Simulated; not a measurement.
# Cd: which structure is lowest, part 3 of 3

Which of 3 starting structures gives the lowest energy for Cd? Each is relaxed alike.

DFT PBE, scalar-relativistic, plane waves, PAW.

## 10. Full relaxation (candidate C)

Input file input.yaml:

```yaml
crystal:
  lattice:
    - [1.6080291515, 0.9283960635, 2.44928741]
    - [-1.6080291515, 0.9283960635, 2.44928741]
    - [0.0, -1.856792127, 2.44928741]
  atoms:
    - { symbol: Cd, position: [0.0, 0.0, 0.0] }
basis:
  ecutwfc: 420
kpoints:
  mp_grid: { grid: [21, 21, 21] }
hamiltonian:
  xc: pbe
scf:
  occupations: { method: gaussian, width: 0.1 }
output:
  forces: true
  stress: true
  eigenvalues: true
relax:
  adjacent_minimum: "off"
  f_tol: 0.01
  max_steps: 80
  cell: { stress_tol: 0.05 }
```

The program printed:

```text
Warning: RAYON_NUM_THREADS=1 ignored (pool sized by the plan → 1); use --threads N
Engine: dft, aarch64-unknown-linux-gnu
Pseudopotentials: kind: paw
Pseudopotential: Cd, paw, valence charge 20, recommended cutoff 420 eV (normal), Cd.paw
Functional definition: PBE
  parameter kappa = 0.804
  parameter beta = 0.06672455060314922
  exchange = pbe_x(kappa = kappa, mu = beta*pi^2/3)
  correlation = pbe_c(beta = beta)
Crystal: 1 atoms, lattice volume = 21.939 Å³
Basis set: ecut = 420 eV, 435 PW (Γ), exchange–correlation on 48×48×48 points (8 copies of the dense FFT grid, shifted against one another)
Bands: 14, of which v1, the nominal top of the filled ones, is band 10 counted from 1 (9 counted from 0)
Symmetry: 12 space group operations
Space group: R-3m (ITA 166), of the structure as read, at distance tolerance 2.8e-5 Å
k-points: 891 of 9261
Non-local potential: Cd, projectors of the file, l = 0: 3, l = 1: 2, l = 2: 2, l = 3: 1
PAW form: soft (Blöchl's): semilocal exchange-correlation on the pseudo side does not see the compensation charge
PAW one-centre angular grid: Cd, 590 points (default); XC on 64 Gauss nodes
Initial density: superposition of atomic densities (neutral atoms: chi_scale 0, normalization atom), corrected by the library's trained network
Initial wavefunctions: pseudopotential atomic-orbital guess
Functional: x = pbe(κ = 0.804, μ = 0.2195149727645171), c = pbe(β = 0.06672455060314922)
SCF iter   1: F=—  HF=-8254.440838 eV  |F-HF|=—  |Δ(HF+E_count)|=         —  Δρ=5.03e-4  dr2=2.75e-5  ethr=1.77e-3  ⟨swp⟩=5.2  Hψ=63228  notcnv=0
preconditioner: auto → none  [metal: Δε(μ)=0.023 eV  Ē_g=16.346 eV  σ=0.100 eV  W_gap=0.13  n_scr=8 (ndim 8)  ℏωp=27.5 eV  f_vac=0.000  D(μ)=0.43/eV (n_scr^D=0)  sad-step TF]
SCF iter   2: F=—  HF=-8254.440996 eV  |F-HF|=—  |Δ(HF+E_count)|=   1.57e-4  Δρ=3.22e-4  dr2=1.24e-5  ethr=1.38e-7  ⟨swp⟩=2.4  Hψ=28936  notcnv=0
SCF iter   3: F=—  HF=-8254.441014 eV  |F-HF|=—  |Δ(HF+E_count)|=   1.78e-5  Δρ=6.64e-5  dr2=7.74e-7  ethr=6.22e-8  ⟨swp⟩=2.0  Hψ=17820  notcnv=0
SCF iter   4: F=—  HF=-8254.441014 eV  |F-HF|=—  |Δ(HF+E_count)|=   1.74e-7  Δρ=3.17e-5  dr2=1.56e-7  ethr=3.87e-9  ⟨swp⟩=2.0  Hψ=20473  notcnv=0
iter 5 did not close the SCF: its close was put off for the readings that it lacked (scf_convergence_deferred on its scf_iter line)
SCF iter   5: F=-8254.441013 eV  HF=-8254.441013 eV  |F-HF|=2.38e-8  |Δ(HF+E_count)|=   3.31e-8  Δρ=1.25e-5  dr2=2.80e-8  ethr=7.79e-10  ⟨swp⟩=2.1  Hψ=17852  notcnv=0
SCF iter   6: F=-8254.441013 eV  HF=-8254.441013 eV  |F-HF|=2.04e-9  |Δ(HF+E_count)|=   6.99e-9  Δρ=3.47e-6  dr2=2.26e-9  ethr=1.40e-10  ⟨swp⟩=2.1  Hψ=41507  notcnv=0
SCF 1 converged in 6 iterations: F = -8254.441013 eV  dr2 = 2.26e-9
relax step   1: F+E_penalty+E_count = -8254.44101347 eV  Δ(F+E_penalty+E_count) = +0.000e0 eV  max|allowed force component| = 0.000e0 eV/Å  Δτ_max = 0.0000 Å  P = +2.010 GPa  Ω = 21.939 Å³  (6 SCF iters, dr2 threshold 1.00e-7 eV, accepted)
Crystal: 1 atoms, lattice volume = 22.861 Å³
Basis set: ecut = 420 eV, 471 PW (Γ), exchange–correlation on 48×48×48 points (8 copies of the dense FFT grid, shifted against one another)
Initial density: handed on by an earlier stage of this run
Initial wavefunctions: those handed on with the density
iter 1 solved again at ethr=4.36e-6 eV; its pass at ethr=3.10e-3 eV (dr2=8.73e-4 eV) is discarded
SCF iter   1: F=—  HF=-8254.446756 eV  |F-HF|=—  |Δ(HF+E_count)|=         —  Δρ=1.92e-3  dr2=9.56e-4  ethr=4.36e-6  ⟨swp⟩=1.1  Hψ=84681  notcnv=0
preconditioner: auto → none  [metal: Δε(μ)=0.031 eV  Ē_g=16.076 eV  σ=0.100 eV  W_gap=0.17  n_scr=8 (ndim 8)  ℏωp=26.9 eV  f_vac=0.000  D(μ)=0.43/eV (n_scr^D=0)]
SCF iter   2: F=—  HF=-8254.446483 eV  |F-HF|=—  |Δ(HF+E_count)|=   2.73e-4  Δρ=8.04e-4  dr2=6.73e-5  ethr=4.36e-6  ⟨swp⟩=2.1  Hψ=17806  notcnv=0
SCF iter   3: F=—  HF=-8254.446476 eV  |F-HF|=—  |Δ(HF+E_count)|=   7.86e-6  Δρ=2.47e-4  dr2=1.08e-5  ethr=3.37e-7  ⟨swp⟩=2.7  Hψ=23871  notcnv=0
SCF iter   4: F=—  HF=-8254.446475 eV  |F-HF|=—  |Δ(HF+E_count)|=   8.25e-7  Δρ=4.90e-5  dr2=3.24e-7  ethr=5.39e-8  ⟨swp⟩=2.0  Hψ=17831  notcnv=0
SCF iter   5: F=-8254.446475 eV  HF=-8254.446475 eV  |F-HF|=4.73e-10  |Δ(HF+E_count)|=   8.64e-8  Δρ=4.01e-6  dr2=2.22e-9  ethr=5.00e-10  ⟨swp⟩=4.8  Hψ=54179  notcnv=0
SCF 2 converged in 5 iterations: F = -8254.446475 eV  dr2 = 2.22e-9
relax step   2: F+E_penalty+E_count = -8254.44647490 eV  Δ(F+E_penalty+E_count) = -5.461e-3 eV  max|allowed force component| = 0.000e0 eV/Å  Δτ_max = 0.0000 Å  P = +0.075 GPa  Ω = 22.861 Å³  energy of the carried Pulay correction = -3.470e-4 eV  (5 SCF iters, dr2 threshold 1.00e-7 eV, accepted)
Crystal: 1 atoms, lattice volume = 22.921 Å³
iter 1 solved again at ethr=8.29e-8 eV; its pass at ethr=3.10e-3 eV (dr2=1.66e-5 eV) is discarded
SCF iter   1: F=—  HF=-8254.446709 eV  |F-HF|=—  |Δ(HF+E_count)|=         —  Δρ=1.30e-4  dr2=4.07e-6  ethr=8.29e-8  ⟨swp⟩=2.9  Hψ=85133  notcnv=0
preconditioner: auto → none  [metal: Δε(μ)=0.023 eV  Ē_g=16.033 eV  σ=0.100 eV  W_gap=0.13  n_scr=8 (ndim 8)  ℏωp=26.9 eV  f_vac=0.000  D(μ)=0.42/eV (n_scr^D=0)]
SCF iter   2: F=—  HF=-8254.446709 eV  |F-HF|=—  |Δ(HF+E_count)|=   8.44e-9  Δρ=6.83e-5  dr2=6.69e-7  ethr=2.04e-8  ⟨swp⟩=2.0  Hψ=16921  notcnv=0
SCF iter   3: F=—  HF=-8254.446709 eV  |F-HF|=—  |Δ(HF+E_count)|=   1.26e-7  Δρ=2.73e-5  dr2=1.41e-7  ethr=3.34e-9  ⟨swp⟩=2.6  Hψ=20881  notcnv=0
SCF iter   4: F=-8254.446709 eV  HF=-8254.446709 eV  |F-HF|=2.62e-10  |Δ(HF+E_count)|=   5.46e-8  Δρ=2.06e-6  dr2=3.89e-10  ethr=5.00e-10  ⟨swp⟩=4.1  Hψ=40622  notcnv=0
SCF 3 converged in 4 iterations: F = -8254.446709 eV  dr2 = 3.89e-10
relax step   3: F+E_penalty+E_count = -8254.44670908 eV  Δ(F+E_penalty+E_count) = -2.342e-4 eV  max|allowed force component| = 0.000e0 eV/Å  Δτ_max = 0.0000 Å  P = -0.014 GPa  Ω = 22.921 Å³  energy of the carried Pulay correction = -3.684e-4 eV  (4 SCF iters, dr2 threshold 1.00e-7 eV, accepted)
Crystal: 1 atoms, lattice volume = 22.942 Å³
iter 1 solved again at ethr=1.10e-7 eV; its pass at ethr=3.10e-3 eV (dr2=2.19e-5 eV) is discarded
SCF iter   1: F=—  HF=-8254.447064 eV  |F-HF|=—  |Δ(HF+E_count)|=         —  Δρ=1.12e-4  dr2=2.22e-6  ethr=1.10e-7  ⟨swp⟩=2.3  Hψ=82395  notcnv=0
preconditioner: auto → none  [metal: Δε(μ)=0.030 eV  Ē_g=16.024 eV  σ=0.100 eV  W_gap=0.17  n_scr=8 (ndim 8)  ℏωp=26.9 eV  f_vac=0.000  D(μ)=0.40/eV (n_scr^D=0)]
SCF iter   2: F=—  HF=-8254.447065 eV  |F-HF|=—  |Δ(HF+E_count)|=   8.64e-7  Δρ=6.08e-5  dr2=6.00e-7  ethr=1.11e-8  ⟨swp⟩=1.1  Hψ=12691  notcnv=0
SCF iter   3: F=-8254.447065 eV  HF=-8254.447065 eV  |F-HF|=7.89e-8  |Δ(HF+E_count)|=   3.66e-7  Δρ=2.24e-5  dr2=8.05e-8  ethr=5.00e-10  ⟨swp⟩=3.0  Hψ=54242  notcnv=0
SCF 4 converged in 3 iterations: F = -8254.447065 eV  dr2 = 8.05e-8
relax step   4: F+E_penalty+E_count = -8254.44706494 eV  Δ(F+E_penalty+E_count) = -3.559e-4 eV  max|allowed force component| = 0.000e0 eV/Å  Δτ_max = 0.0000 Å  P = -0.023 GPa  Ω = 22.942 Å³  energy of the carried Pulay correction = -3.753e-4 eV  (3 SCF iters, dr2 threshold 1.00e-7 eV, accepted)
Crystal: 1 atoms, lattice volume = 23.047 Å³
Basis set: ecut = 420 eV, 465 PW (Γ), exchange–correlation on 48×48×48 points (8 copies of the dense FFT grid, shifted against one another)
iter 1 solved again at ethr=2.80e-7 eV; its pass at ethr=3.10e-3 eV (dr2=5.59e-5 eV) is discarded
SCF iter   1: F=—  HF=-8254.448300 eV  |F-HF|=—  |Δ(HF+E_count)|=         —  Δρ=5.87e-4  dr2=4.68e-5  ethr=2.80e-7  ⟨swp⟩=2.0  Hψ=96107  notcnv=0
preconditioner: auto → none  [metal: Δε(μ)=0.002 eV  Ē_g=16.021 eV  σ=0.100 eV  W_gap=0.01  n_scr=8 (ndim 8)  ℏωp=26.8 eV  f_vac=0.000  D(μ)=0.32/eV (n_scr^D=0)]
SCF iter   2: F=—  HF=-8254.448326 eV  |F-HF|=—  |Δ(HF+E_count)|=   2.62e-5  Δρ=3.09e-4  dr2=1.29e-5  ethr=2.34e-7  ⟨swp⟩=1.0  Hψ=12474  notcnv=0
SCF iter   3: F=—  HF=-8254.448337 eV  |F-HF|=—  |Δ(HF+E_count)|=   1.09e-5  Δρ=6.00e-5  dr2=6.18e-7  ethr=6.44e-8  ⟨swp⟩=2.7  Hψ=17837  notcnv=0
SCF iter   4: F=-8254.448337 eV  HF=-8254.448337 eV  |F-HF|=1.01e-9  |Δ(HF+E_count)|=   2.25e-7  Δρ=5.28e-6  dr2=2.68e-9  ethr=5.00e-10  ⟨swp⟩=5.0  Hψ=61075  notcnv=0
SCF 5 converged in 4 iterations: F = -8254.448337 eV  dr2 = 2.68e-9
relax step   5: F+E_penalty+E_count = -8254.44833695 eV  Δ(F+E_penalty+E_count) = -1.272e-3 eV  max|allowed force component| = 0.000e0 eV/Å  Δτ_max = 0.0000 Å  P = +0.076 GPa  Ω = 23.047 Å³  energy of the carried Pulay correction = -4.073e-4 eV  (4 SCF iters, dr2 threshold 1.00e-7 eV, accepted)
Crystal: 1 atoms, lattice volume = 23.020 Å³
Basis set: ecut = 420 eV, 483 PW (Γ), exchange–correlation on 48×48×48 points (8 copies of the dense FFT grid, shifted against one another)
iter 1 solved again at ethr=5.52e-8 eV; its pass at ethr=3.10e-3 eV (dr2=1.10e-5 eV) is discarded
SCF iter   1: F=—  HF=-8254.448439 eV  |F-HF|=—  |Δ(HF+E_count)|=         —  Δρ=2.48e-4  dr2=6.48e-6  ethr=5.52e-8  ⟨swp⟩=3.0  Hψ=97581  notcnv=0
preconditioner: auto → none  [metal: Δε(μ)=0.038 eV  Ē_g=16.016 eV  σ=0.100 eV  W_gap=0.21  n_scr=8 (ndim 8)  ℏωp=26.8 eV  f_vac=0.000  D(μ)=0.31/eV (n_scr^D=0)]
SCF iter   2: F=—  HF=-8254.448443 eV  |F-HF|=—  |Δ(HF+E_count)|=   4.15e-6  Δρ=1.25e-4  dr2=1.66e-6  ethr=3.24e-8  ⟨swp⟩=2.0  Hψ=16573  notcnv=0
SCF iter   3: F=—  HF=-8254.448445 eV  |F-HF|=—  |Δ(HF+E_count)|=   1.81e-6  Δρ=5.53e-5  dr2=5.03e-7  ethr=8.32e-9  ⟨swp⟩=2.0  Hψ=17833  notcnv=0
SCF iter   4: F=-8254.448445 eV  HF=-8254.448445 eV  |F-HF|=9.82e-11  |Δ(HF+E_count)|=   1.50e-7  Δρ=1.54e-6  dr2=1.77e-10  ethr=5.00e-10  ⟨swp⟩=2.2  Hψ=47796  notcnv=0
SCF 6 converged in 4 iterations: F = -8254.448445 eV  dr2 = 1.77e-10
relax step   6: F+E_penalty+E_count = -8254.44844510 eV  Δ(F+E_penalty+E_count) = -1.081e-4 eV  max|allowed force component| = 0.000e0 eV/Å  Δτ_max = 0.0000 Å  P = -0.044 GPa  Ω = 23.020 Å³  energy of the carried Pulay correction = -4.004e-4 eV  (4 SCF iters, dr2 threshold 1.00e-7 eV, accepted)
Crystal: 1 atoms, lattice volume = 23.032 Å³
iter 1 solved again at ethr=8.72e-9 eV; its pass at ethr=3.10e-3 eV (dr2=1.74e-6 eV) is discarded
SCF iter   1: F=—  HF=-8254.448621 eV  |F-HF|=—  |Δ(HF+E_count)|=         —  Δρ=1.13e-4  dr2=1.44e-6  ethr=8.72e-9  ⟨swp⟩=3.0  Hψ=99291  notcnv=0
preconditioner: auto → none  [metal: Δε(μ)=0.002 eV  Ē_g=16.016 eV  σ=0.100 eV  W_gap=0.01  n_scr=8 (ndim 8)  ℏωp=26.8 eV  f_vac=0.000  D(μ)=0.30/eV (n_scr^D=0)]
SCF iter   2: F=—  HF=-8254.448622 eV  |F-HF|=—  |Δ(HF+E_count)|=   1.06e-6  Δρ=5.69e-5  dr2=3.68e-7  ethr=7.22e-9  ⟨swp⟩=2.0  Hψ=16844  notcnv=0
SCF iter   3: F=—  HF=-8254.448623 eV  |F-HF|=—  |Δ(HF+E_count)|=   3.83e-7  Δρ=2.63e-5  dr2=1.14e-7  ethr=5.00e-10  ⟨swp⟩=5.1  Hψ=59001  notcnv=0
SCF iter   4: F=-8254.448623 eV  HF=-8254.448623 eV  |F-HF|=2.00e-11  |Δ(HF+E_count)|=   3.35e-8  Δρ=6.98e-7  dr2=3.52e-11  ethr=5.00e-10  ⟨swp⟩=3.7  Hψ=35931  notcnv=0
SCF 7 converged in 4 iterations: F = -8254.448623 eV  dr2 = 3.52e-11
relax step   7: F+E_penalty+E_count = -8254.44862261 eV  Δ(F+E_penalty+E_count) = -1.775e-4 eV  max|allowed force component| = 0.000e0 eV/Å  Δτ_max = 0.0000 Å  P = +0.002 GPa  Ω = 23.032 Å³  energy of the carried Pulay correction = -4.035e-4 eV  (4 SCF iters, dr2 threshold 1.00e-7 eV, accepted)
Initial wavefunctions: pseudopotential atomic-orbital guess (no wavefunctions were taken with the density)
iter 1 solved again at ethr=5.05e-9 eV; its pass at ethr=3.10e-3 eV (dr2=1.01e-6 eV) is discarded
SCF iter   1: F=—  HF=-8254.448967 eV  |F-HF|=—  |Δ(HF+E_count)|=         —  Δρ=1.39e-4  dr2=7.80e-7  ethr=5.05e-9  ⟨swp⟩=3.1  Hψ=98365  notcnv=0
SCF iter   2: F=—  HF=-8254.448967 eV  |F-HF|=—  |Δ(HF+E_count)|=   3.79e-7  Δρ=6.17e-5  dr2=1.90e-7  ethr=3.90e-9  ⟨swp⟩=2.9  Hψ=25135  notcnv=0
SCF iter   3: F=—  HF=-8254.448967 eV  |F-HF|=—  |Δ(HF+E_count)|=   1.24e-7  Δρ=2.11e-5  dr2=3.77e-8  ethr=9.49e-10  ⟨swp⟩=2.0  Hψ=17720  notcnv=0
SCF iter   4: F=—  HF=-8254.448967 eV  |F-HF|=—  |Δ(HF+E_count)|=  5.49e-10  Δρ=3.10e-6  dr2=5.26e-10  ethr=1.89e-10  ⟨swp⟩=2.4  Hψ=22084  notcnv=0
SCF iter   5: F=-8254.448967 eV  HF=-8254.448967 eV  |F-HF|=1.82e-12  |Δ(HF+E_count)|=  9.80e-10  Δρ=7.04e-8  dr2=4.71e-13  ethr=1.00e-12  ⟨swp⟩=3.4  Hψ=53143  notcnv=0
SCF 8 converged in 5 iterations: F = -8254.448967 eV  dr2 = 4.71e-13
relax step   8: F+E_penalty+E_count = -8254.44896744 eV  Δ(F+E_penalty+E_count) = -3.448e-4 eV  max|allowed force component| = 0.000e0 eV/Å  Δτ_max = 0.0000 Å  P = -0.010 GPa  Ω = 23.032 Å³  stress off target by 1.20e-2 GPa  SCF on the basis re-selected at this cell (its energy is not comparable with the rows above)  (5 SCF iters)
basis re-selected at this cell: Δ(F+E_penalty+E_count) = -3.448e-4 eV, ΔP = -0.012 GPa vs the last step (what re-selecting the basis moved, of the pressure what is left beyond the Pulay correction that the steps carried, after the strain that the cell walked since its last selection, with what the two solves' SCF thresholds leave and, on support functions, any second-order correction that the steps lacked; it is no measure of the basis error at this ecutwfc). This SCF's stress stands 1.20e-2 GPa from its target on what of the cell is left free (relax.cell.stress_tol is 5.00e-2 GPa) and its largest allowed force component is 0.00e0 eV/Å (relax.f_tol is 1.00e-2 eV/Å): within both
SCF converged after 5 iterations
Free energy (F): -8254.448967 eV
Harris-Foulkes:  -8254.448967 eV  (|F-HF|=1.82e-12)
Internal energy: -8254.447446 eV  (E = F + TS)
E sigma→0 (E₀):  -8254.448207 eV
Entropy (-TS):   -0.001521 eV (-1.521 meV/atom)
Fermi energy:    13.417504 eV
--- Per-component energies (eV) ---
  E_band       = -415.021890
  E_kinetic    = 504.629956
  E_local      = -3034.981612  (includes V_loc(G=0)·N_el)
  E_nonlocal   = 32.089309
  E_hartree    = 1421.866587
  E_xc         = -176.966160
  E_vxc        = -221.942105  (∫ρ·V_xc dr)
  E_paw        = -4082.173374  (= ΣΔE_a)
  E_vpaw       = -538.550647  (= ΣTr[D̂ρ^β])
  E_aug_tail   = 0.000013  (compensation charges beyond the density's cutoff)
  E_ewald      = -2918.912166
  E_smearing   = -0.001521  (= −TS)
  E_closure    = -0.000000  (closes the sum)
  Σ components = -8254.448967   (vs F -8254.448967, Δ=0.00e0)
--- Forces (eV/Å), atoms counted from 1 ---
  atom   1  Cd    -0.00000000     0.00000000    -0.00000000
  max |Σ_I F_I| component: 4.11e-33 eV/Å
--- Stress (GPa, compression-positive) ---
       -0.011997       0.000000       0.000000
        0.000000      -0.011997      -0.000000
        0.000000      -0.000000      -0.007022
  P = ⅓ Tr σ = -0.0103 GPa (-0.103 kbar)
--- Band table (eV; the first three rows and the last of 891) ---
  k-point 0: bands = ["-89.4432", "-50.4812", "-50.4812", "-50.4727", "4.2871", "4.2871", "4.6276", "4.8933", "4.8933", "5.0864", "25.8892", "26.4944", "26.4944", "30.1650"]
  k-point 1: bands = ["-89.4431", "-50.4816", "-50.4812", "-50.4730", "4.2903", "4.2910", "4.6322", "4.8917", "4.8918", "5.1392", "25.5197", "26.1483", "26.4625", "30.2522"]
  k-point 2: bands = ["-89.4430", "-50.4830", "-50.4813", "-50.4737", "4.2921", "4.3012", "4.6484", "4.8884", "4.8884", "5.3023", "24.1366", "26.0775", "26.3747", "30.2513"]
  k-point 890: bands = ["-89.4397", "-50.5122", "-50.4904", "-50.4902", "4.0331", "4.4074", "4.4233", "5.2580", "5.2732", "12.0250", "13.5673", "23.2806", "23.6495", "24.7471"]
--- Relaxed structure (7 steps of the walk, 7 accepted, 1 SCFs on fresh bases) ---
  F+E_penalty+E_count = -8254.44896744 eV   max|allowed force component| = 0.000e0 eV/Å   (the final SCF, on the basis selected at the relaxed cell)
  cell:  # Å, volume = 23.0323 Å³
    - [1.6596561714562945, 0.9582029373525154, 2.413850022866922]
    - [-1.6596561714562945, 0.9582029373525154, 2.413850022866922]
    - [3.1973594162498842e-18, -1.9164058747050308, 2.413850022866922]
  atoms:
    - { symbol: Cd, position: [0.0, 0.0, 0.0] }
```

It took 2.4 min on 1 thread of an Arm CPU, shared host; peak memory 0.54 GiB.

Relaxation path:

```csv
step,energy from step 1 (eV/cell),largest force component (eV/Å),pressure (GPa),volume (Å³)
1,0.0000,0.0000,2.01,21.94
2,-0.0055,0.0000,0.07,22.86
3,-0.0057,0.0000,-0.01,22.92
4,-0.0061,0.0000,-0.02,22.94
5,-0.0073,0.0000,0.08,23.05
6,-0.0074,0.0000,-0.04,23.02
7,-0.0076,0.0000,0.00,23.03
8,-0.0080,0.0000,-0.01,23.03
```

Step 1 is the start. Step 8 repeats the geometry before it on a plane-wave basis chosen anew for that cell, so its energy need not be comparable with the rows above.

Lengths and angles in the start's conventional setting:

|  | before | after | change |
| --- | --- | --- | --- |
| a (Å) | 3.216 | 3.319 | +3.2 % |
| b (Å) | 3.216 | 3.319 | +3.2 % |
| c (Å) | 7.348 | 7.242 | -1.4 % |
| volume (Å³/atom) | 21.94 | 23.03 | +5.0 % |
| shortest distance (Å) | 3.074 | 3.082 | +0.3 % |
| space group (0.01 Å) | R-3m | R-3m | same |

The run keeps the 12 symmetry operations of the start, so it could not have lowered the symmetry.

## 11. Results

What follows sums up all 3 parts.

```
candidate                                                                start  space group at the end  atoms  volume (Å³/atom)  energy above the lowest (meV/atom)  gap on the mesh (eV)
        A              structure reported for this formula (P6_3/mmc, No. 194)                P6_3/mmc      2             22.92                                 0.0                  0.00
        C      structure listed in a database for this formula (R-3m, No. 166)                    R-3m      1             23.03                                 5.8                  0.00
        B  structure listed in a database for this formula (P6_3/mmc, No. 194)                P6_3/mmc      4             22.76                                12.1                  0.00
```

In words: The lowest is A, in P6_3/mmc; C follows 6 meV/atom higher. Other structures, not tried here, may lie lower.
